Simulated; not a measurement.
# Si2C: what a guessed cell relaxes into, part 3 of 3

The task: take a trial cell of Si2C to zero force and stress.

DFT PBE, scalar-relativistic, plane waves, PAW. The steps go on from the part before.

### 8 Changing settings: xc revpbe

File input.yaml:

```yaml
crystal:
  lattice:
    - [3.4866072219, 0.0, 0.0]
    - [0.0, 3.4866072219, 0.0]
    - [0.0, 0.0, 2.9114512751]
  atoms:
    - { symbol: Si, position: [0.5, 0.0, 0.5] }
    - { symbol: Si, position: [0.0, 0.5, 0.5] }
    - { symbol: C, position: [0.0, 0.0, 0.0] }
basis:
  ecutwfc: 420
kpoints:
  mp_grid: { grid: [14, 14, 16] }
hamiltonian:
  xc: revpbe
scf:
  occupations: { method: gaussian, width: 0.1 }
output:
  forces: true
  eigenvalues: true
  stress: true
relax:
  adjacent_minimum: "off"
  f_tol: 0.01
  max_steps: 80
  cell: { stress_tol: 0.05 }
```

Launch:

```bash
$ dft run input.yaml --threads 1 --pin off --max-ram 2560MiB --backend cpu --events-out ev --progress --plain --runs-dir out
```

The log of the run (excerpt; [...] marks lines left out):

```text
Warning: RAYON_NUM_THREADS=1 ignored (pool sized by the plan → 1); use --threads N
[...]
Pseudopotentials: kind: paw
Pseudopotential: Si, paw, valence charge 4, recommended cutoff 420 eV (normal), Si.paw
Pseudopotential: C, paw, valence charge 4, recommended cutoff 420 eV (normal), C.paw
Functional definition: revPBE
[...]
Crystal: 3 atoms, lattice volume = 35.393 Å³
[...]
  F+E_penalty+E_count = -1524.20743437 eV   max|allowed force component| = 2.104e-30 eV/Å   (the final SCF, on the basis selected at the relaxed cell)
  cell:  # Å, volume = 35.7583 Å³
    - [3.49710950198227, -5.113029840246039e-35, 0.0]
    - [-5.113029840246039e-35, 3.49710950198227, 0.0]
    - [0.0, 0.0, 2.9238717019314877]
  atoms:
    - { symbol: Si, position: [0.49999999999999994, 4.4952749230016987e-38, 0.5] }
    - { symbol: Si, position: [-3.596219938401399e-37, 0.49999999999999994, 0.5] }
    - { symbol: C, position: [5.034707913761949e-37, -3.5962199384013923e-38, 0.0] }
```

It took 28 s on 1 thread of Arm Neoverse V2, shared host; peak memory 0.4 GiB.

| run | ending | energy change | pressure (GPa) | gap (eV) | force (eV/Å) | cycles | time |
| --- | --- | --- | --- | --- | --- | --- | --- |
| step 7 | converged | - | 0.0 | 0.00 | 0.00 | - | 30 s |
| variant | converged | not comparable | 0.0 | 0.00 | 0.00 | - | 28 s |

A change of functional puts the total energy on another scale; the final volume goes from 35.32 to 35.76 Å³.

### 9 Outcome

What follows sums up all 3 parts. Changes of volume or cell count from the first structure of part 1.

```
                              quantity                                                                      value
symmetry at the end (tolerance 0.05 Å)                                               space group P4/mmm (No. 123)
                     conventional cell  a = 3.485 Å, b = 3.485 Å, c = 2.909 Å, α = 90.00°, β = 90.00°, γ = 90.00°
                                volume                                                              11.77 Å³/atom
              energy over the elements                                                              +1.23 eV/atom
                       gap on the mesh                                                               none (metal)
```

What this shows: The space group P4/mmm (No. 123) is kept, and the volume per atom shrinks by 14.2 % from the first guess. The formation energy is positive, so the separate elements lie lower. No finished test with a distortion of lower symmetry is shown, so the end may be a saddle point. Other magnetic orders were not searched.
